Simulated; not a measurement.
# C₄H₂F₄: one molecule under many settings, part 2 of 2

Gaussian basis; the settings change from run to run. The steps go on from the part before.

**6. B3LYP/pcseg-2**

Options: atoms shaken by 0.03 Å, D3(BJ) dispersion.

Input file in.yaml:

```yaml
crystal:
  periodic: [false, false, false]
  atoms:
    - {symbol: F, position_ang: [-1.195325, -1.682203, 1.203779]}
    - {symbol: C, position_ang: [-0.556618, -0.712107, 0.648280]}
    - {symbol: C, position_ang: [-0.126458, 0.423889, 1.037298]}
    - {symbol: C, position_ang: [0.478821, 0.790805, -0.213043]}
    - {symbol: F, position_ang: [0.033655, 1.902216, -0.894999]}
    - {symbol: C, position_ang: [-0.060043, -0.589261, -0.744505]}
    - {symbol: F, position_ang: [-0.941179, -0.498563, -1.672777]}
    - {symbol: F, position_ang: [0.922317, -1.508049, -1.129333]}
    - {symbol: H, position_ang: [-0.215246, 0.998077, 1.960017]}
    - {symbol: H, position_ang: [1.609345, 0.832851, -0.283879]}
basis:
  gaussian: {orbitals: pcseg-2}
hamiltonian: {xc: {name: B3LYP}, dispersion: d3bj}
output: {forces: true}
```

Command:

```
$ dft run in.yaml --threads 4 --pin off --events-out ev --progress --plain --max-ram 11315MiB
```

The program printed, shortened:

```text
Functional definition: B3LYP
  name "B3LYP"
  cite "Stephens, Devlin, Chabalowski & Frisch, J. Phys. Chem. 98, 11623 (1994) doi:10.1021/j100096a001"
  cite "Becke, Phys. Rev. A 38, 3098 (1988) doi:10.1103/PhysRevA.38.3098"
  cite "Lee, Yang & Parr, Phys. Rev. B 37, 785 (1988) doi:10.1103/PhysRevB.37.785"
  cite "Vosko, Wilk & Nusair, Can. J. Phys. 58, 1200 (1980) doi:10.1139/p80-159"
[...]
1364 factors; their error is unknown
[...]
mean field -15051.87306863 eV, -553.1461327462 hartree, gradient 1.1e-5 eV, S^2 0.000000; 0 other end points of the search recorded, 0 dependent functions left out
[...]
reference -15051.87331986 eV, -553.1461419787 hartree; 31, 31 occupied and 237, 237 virtual orbitals, 1364 factors
Total energy: -15052.21095546 eV, -553.1585498583 hartree
Atom 0 at    -1.195325    -1.682203     1.203779 Å, force    -0.647295    -1.175895     0.766208 eV/Å
Atom 1 at    -0.556618    -0.712107     0.648280 Å, force    -0.769690    -2.486065    -1.306821 eV/Å
Atom 2 at    -0.126458     0.423889     1.037298 Å, force    -0.014314     3.796448     3.621526 eV/Å
Atom 3 at     0.478821     0.790805    -0.213043 Å, force     3.193177    -0.055671    -2.383558 eV/Å
Atom 4 at     0.033655     1.902216    -0.894999 Å, force    -0.491808     0.025556     0.196555 eV/Å
Atom 5 at    -0.060043    -0.589261    -0.744505 Å, force     2.224434    -0.250496     1.044584 eV/Å
Atom 6 at    -0.941179    -0.498563    -1.672777 Å, force    -1.696708    -0.106580    -2.218229 eV/Å
Atom 7 at     0.922317    -1.508049    -1.129333 Å, force    -0.740761     0.585535     0.169630 eV/Å
Atom 8 at    -0.215246     0.998077     1.960017 Å, force     0.105250    -0.332470    -0.243462 eV/Å
Atom 9 at     1.609345     0.832851    -0.283879 Å, force    -1.162285    -0.000363     0.353567 eV/Å
Dipole moment:     0.093972     0.109455     0.480369 e Å
```

Wall time 4.9 s (4 threads of Arm Neoverse V2, shared host); peak memory 0.81 GiB.

Largest force 5.247 eV/Å, dipole 2.41 D.

**7. MP2/ANO-RCC-VTZP**

Options: density fitting with cc-pVTZ-jkfit.

Input file in.yaml:

```yaml
crystal:
  periodic: [false, false, false]
  atoms:
    - {symbol: F, position_ang: [-1.198720, -1.715282, 1.208711]}
    - {symbol: C, position_ang: [-0.568609, -0.716490, 0.648321]}
    - {symbol: C, position_ang: [-0.122521, 0.459835, 1.081912]}
    - {symbol: C, position_ang: [0.527809, 0.783273, -0.236165]}
    - {symbol: F, position_ang: [0.011559, 1.865601, -0.892441]}
    - {symbol: C, position_ang: [-0.022515, -0.583689, -0.739976]}
    - {symbol: F, position_ang: [-0.908308, -0.501141, -1.741194]}
    - {symbol: F, position_ang: [0.907600, -1.491159, -1.099591]}
    - {symbol: H, position_ang: [-0.161099, 0.990199, 2.021434]}
    - {symbol: H, position_ang: [1.617805, 0.857653, -0.248011]}
basis:
  gaussian: {orbitals: ANO-RCC-VTZP, fitting: {mean_field: cc-pVTZ-jkfit}}
hamiltonian: {xc: {name: HF}}
correlation: {method: mp2}
output: {forces: true}
```

Same command.

The program printed, shortened:

```text
Functional definition: HF
  name "HF"
  cite "Fock, Z. Phys. 61, 126 (1930) doi:10.1007/BF01340294"
  parent pbe
[...]
692 factors; integrals over basis functions are off by at most 4.2e-1 eV
[...]
mean field -14992.87287729 eV, -550.9779157063 hartree, gradient 2.7e-6 eV, S^2 0.000000; 0 other end points of the search recorded, 0 dependent functions left out
8 core orbitals not correlated: weight in the atoms' cores, before any rotation towards them, 1.000 or more for the frozen orbitals, at most 0.000 for the correlated occupied ones
reference -14992.87287729 eV, -550.9779157063 hartree; 23, 23 occupied and 237, 237 virtual orbitals, 692 factors
second order -44.06807934 eV of doubles, -0.00000000 eV of singles
[...]
Total energy: -15036.94095663 eV, -552.5973877514 hartree
Relativity: scalar
Atom 0 at    -1.198720    -1.715282     1.208711 Å, force    -0.136440    -0.228703     0.103146 eV/Å
Atom 1 at    -0.568609    -0.716490     0.648321 Å, force    -0.073369    -0.281010    -0.264467 eV/Å
Atom 2 at    -0.122521     0.459835     1.081912 Å, force     0.150130     0.587639     0.374479 eV/Å
Atom 3 at     0.527809     0.783273    -0.236165 Å, force     0.307207    -0.125074     0.035299 eV/Å
Atom 4 at     0.011559     1.865601    -0.892441 Å, force    -0.109650     0.163233    -0.096993 eV/Å
Atom 5 at    -0.022515    -0.583689    -0.739976 Å, force     0.017357     0.070985     0.078118 eV/Å
Atom 6 at    -0.908308    -0.501141    -1.741194 Å, force    -0.125003     0.026027    -0.102323 eV/Å
Atom 7 at     0.907600    -1.491159    -1.099591 Å, force     0.119268    -0.120556    -0.019429 eV/Å
Atom 8 at    -0.161099     0.990199     2.021434 Å, force     0.001636    -0.070225    -0.108067 eV/Å
Atom 9 at     1.617805     0.857653    -0.248011 Å, force    -0.151135    -0.022316     0.000238 eV/Å
Dipole moment:     0.211219     0.125232     0.493870 e Å
```

Wall time 8 s (4 threads of Arm Neoverse V2, shared host); peak memory 0.85 GiB.

Largest force 0.713 eV/Å, dipole 2.65 D.

**8. CAM-B3LYP/cc-pVTZ**

Set apart from the defaults: D3(BJ) with three-body dispersion.

Edit in.yaml of step 7 so:

```diff
@@ -14,5 +14,4 @@
 basis:
-  gaussian: {orbitals: ANO-RCC-VTZP, fitting: {mean_field: cc-pVTZ-jkfit}}
-hamiltonian: {xc: {name: HF}}
-correlation: {method: mp2}
+  gaussian: {orbitals: cc-pVTZ}
+hamiltonian: {xc: {name: CAM-B3LYP}, dispersion: d3bjatm}
 output: {forces: true}
```

Launched as before.

The program printed, shortened:

```text
Functional definition: CAM-B3LYP
  name "CAM-B3LYP"
  cite "Yanai, Tew & Handy, Chem. Phys. Lett. 393, 51 (2004) doi:10.1016/j.cplett.2004.06.011"
  cite "Iikura, Tsuneda, Yanai & Hirao, J. Chem. Phys. 115, 3540 (2001) doi:10.1063/1.1383587"
  cite "Becke, Phys. Rev. A 38, 3098 (1988) doi:10.1103/PhysRevA.38.3098"
  cite "Lee, Yang & Parr, Phys. Rev. B 37, 785 (1988) doi:10.1103/PhysRevB.37.785"
  cite "Vosko, Wilk & Nusair, Can. J. Phys. 58, 1200 (1980) doi:10.1139/p80-159"
[...]
  # Exact exchange under (alpha + beta erf(omega r))/r, Becke's under what is left of 1/r.
[...]
1360 factors; their error is unknown
306 factors; integrals over basis functions are off by at most 7.6e-6 eV
[...]
mean field -15047.08973936 eV, -552.9703486378 hartree, gradient 3.6e-5 eV, S^2 0.000000; 0 other end points of the search recorded, 0 dependent functions left out
[...]
Atom 0 at    -1.198720    -1.715282     1.208711 Å, force    -0.073939    -0.112376     0.049865 eV/Å
Atom 1 at    -0.568609    -0.716490     0.648321 Å, force     0.159718     0.378311     0.081920 eV/Å
Atom 2 at    -0.122521     0.459835     1.081912 Å, force    -0.131730    -0.250283     0.017247 eV/Å
Atom 3 at     0.527809     0.783273    -0.236165 Å, force     0.204489    -0.040257    -0.014095 eV/Å
Atom 4 at     0.011559     1.865601    -0.892441 Å, force    -0.052022     0.045516    -0.047659 eV/Å
Atom 5 at    -0.022515    -0.583689    -0.739976 Å, force     0.015631     0.087022     0.091935 eV/Å
Atom 6 at    -0.908308    -0.501141    -1.741194 Å, force    -0.055651     0.017393    -0.058011 eV/Å
Atom 7 at     0.907600    -1.491159    -1.099591 Å, force     0.055645    -0.050733    -0.015433 eV/Å
Atom 8 at    -0.161099     0.990199     2.021434 Å, force     0.001158    -0.056813    -0.099957 eV/Å
Atom 9 at     1.617805     0.857653    -0.248011 Å, force    -0.123299    -0.017780    -0.005812 eV/Å
Dipole moment:     0.201439     0.118078     0.476303 e Å
```

It took 5.5 s on 4 threads of Arm Neoverse V2, shared host; peak memory 0.92 GiB.

Largest force 0.419 eV/Å, dipole 2.55 D.

**9. revPBE/6-31G**

Options: D4 dispersion.

Edit in.yaml of step 8 so:

```diff
@@ -14,4 +14,4 @@
 basis:
-  gaussian: {orbitals: cc-pVTZ}
-hamiltonian: {xc: {name: CAM-B3LYP}, dispersion: d3bjatm}
+  gaussian: {orbitals: 6-31G}
+hamiltonian: {xc: {name: revPBE}, dispersion: d4}
 output: {forces: true}
```

The command is unchanged.

The program printed, shortened:

```text
Functional definition: revPBE
  name "revPBE"
  cite "Zhang & Yang, Phys. Rev. Lett. 80, 890 (1998) doi:10.1103/PhysRevLett.80.890"
  cite "Perdew, Burke & Ernzerhof, Phys. Rev. Lett. 77, 3865 (1996) doi:10.1103/PhysRevLett.77.3865"
[...]
1112 factors; their error is unknown
[...]
mean field -15037.27327102 eV, -552.6096000802 hartree, gradient 6.4e-5 eV, S^2 0.000000; 0 other end points of the search recorded, 0 dependent functions left out
[...]
reference -15037.27329063 eV, -552.6096008006 hartree; 31, 31 occupied and 45, 45 virtual orbitals, 1112 factors
Total energy: -15038.02302847 eV, -552.6371531583 hartree
Atom 0 at    -1.198720    -1.715282     1.208711 Å, force    -1.485643    -2.339832     1.325146 eV/Å
Atom 1 at    -0.568609    -0.716490     0.648321 Å, force     0.551350     0.744894    -0.955118 eV/Å
Atom 2 at    -0.122521     0.459835     1.081912 Å, force     0.296548     1.031183     1.045678 eV/Å
Atom 3 at     0.527809     0.783273    -0.236165 Å, force     1.194064    -0.896943     0.723442 eV/Å
Atom 4 at     0.011559     1.865601    -0.892441 Å, force    -0.971519     2.047428    -1.285292 eV/Å
Atom 5 at    -0.022515    -0.583689    -0.739976 Å, force     0.081351     1.000460     1.806992 eV/Å
Atom 6 at    -0.908308    -0.501141    -1.741194 Å, force    -2.104889     0.311609    -2.240128 eV/Å
Atom 7 at     0.907600    -1.491159    -1.099591 Å, force     2.098899    -1.964245    -0.653037 eV/Å
Atom 8 at    -0.161099     0.990199     2.021434 Å, force    -0.011244     0.136461     0.177620 eV/Å
Atom 9 at     1.617805     0.857653    -0.248011 Å, force     0.351083    -0.071014     0.054697 eV/Å
Dipole moment:     0.198548     0.104794     0.469539 e Å
```

Wall time 0.85 s (4 threads of Arm Neoverse V2, shared host).

Largest force 3.090 eV/Å, dipole 2.50 D.

**10. RPBE/cc-pVTZ**

Options: finite nuclei, relativity set to none, high accuracy, the search for lower states set to full.

Edit in.yaml of step 9 so:

```diff
@@ -14,4 +14,5 @@
 basis:
-  gaussian: {orbitals: 6-31G}
-hamiltonian: {xc: {name: revPBE}, dispersion: d4}
-output: {forces: true}
+  gaussian: {orbitals: cc-pVTZ, nuclear_model: gaussian}
+hamiltonian: {xc: {name: RPBE}, pseudopotentials: {relativity: none}}
+accuracy: high
+scf: {lower_state_search: full}
```

Launched as before.

The program printed:

```text
Functional definition: RPBE
  name "RPBE"
  cite "Hammer, Hansen & Nørskov, Phys. Rev. B 59, 7413 (1999) doi:10.1103/PhysRevB.59.7413"
  cite "Perdew, Burke & Ernzerhof, Phys. Rev. Lett. 77, 3865 (1996) doi:10.1103/PhysRevLett.77.3865"
  parameter kappa = 0.804
  parameter beta = 0.06672455060314922
  exchange = rpbe_x(kappa = kappa, mu = beta*pi^2/3)
  correlation = pbe_c(beta = beta)
4754 factors; integrals over basis functions are off by at most 8.3e-9 eV
mean field evaluation 1: about -15043.2988 eV, gradient 6.0e1 eV
mean field evaluation 2: about -15043.2788 eV, gradient 6.0e1 eV
mean field evaluation 4: about -15048.6751 eV, gradient 3.0e1 eV
mean field evaluation 8: about -15050.4845 eV, gradient 7.0e-1 eV
mean field evaluation 16: about -15050.4837 eV, gradient 4.6e-4 eV
mean field -15050.48368550 eV, -553.0950738579 hartree, gradient 4.2e-8 eV, S^2 0.000000; 0 other end points of the search recorded, 0 dependent functions left out
reference -15050.48368832 eV, -553.0950739617 hartree; 31, 31 occupied and 237, 237 virtual orbitals, 4754 factors
Total energy: -15050.48368832 eV, -553.0950739617 hartree
```

It took 16 s on 4 threads of Arm Neoverse V2, shared host; peak memory 2 GiB.

**11. All runs side by side**

```tsv
level	charge	multiplicity	geometry	functions	energy (eV)	time
PBE0/def2-SVP	0	1	shaken	122	-15011.506	1.2 s
BHLYP/cc-pVTZ	0	1	relaxed, point charge	268	-15045.275	5.5 s
r2SCAN/x2c-TZVPPall	0	1	shaken	276	-15055.517	11 s
B3LYP5/ANO-RCC-VTZP	0	1	relaxed, point charge	268	-15057.740	12 s
B3LYP/pcseg-2	0	1	shaken	268	-15052.211	4.9 s
MP2/ANO-RCC-VTZP	0	1	relaxed	268	-15036.941	8 s
CAM-B3LYP/cc-pVTZ	0	1	relaxed	268	-15047.236	5.5 s
revPBE/6-31G	0	1	relaxed	76	-15038.023	0.85 s
RPBE/cc-pVTZ	0	1	relaxed	268	-15050.484	16 s
```

**12. What came out**

The summary covers parts 1 to 2.

| quantity | value |
| --- | --- |
| runs | 9 |
| quickest | revPBE/6-31G, 0.85 s |
| slowest | RPBE/cc-pVTZ, 16 s |
| spread of total energies, same state and geometry | 13.5 eV |
| dipole, same state and geometry | 2.50 to 2.65 D |

RPBE/cc-pVTZ took 19 times as long as revPBE/6-31G. The jobs differ in tasks and options as well as level. At the PBE0-D4/def2-TZVP geometry and in the same state, the sound runs without point charges leave forces up to 3.09 eV/Å (revPBE/6-31G), against 9.3 eV/Å where the atoms were moved. At that geometry and state the dipole changes by 6 % between the lowest and highest value.
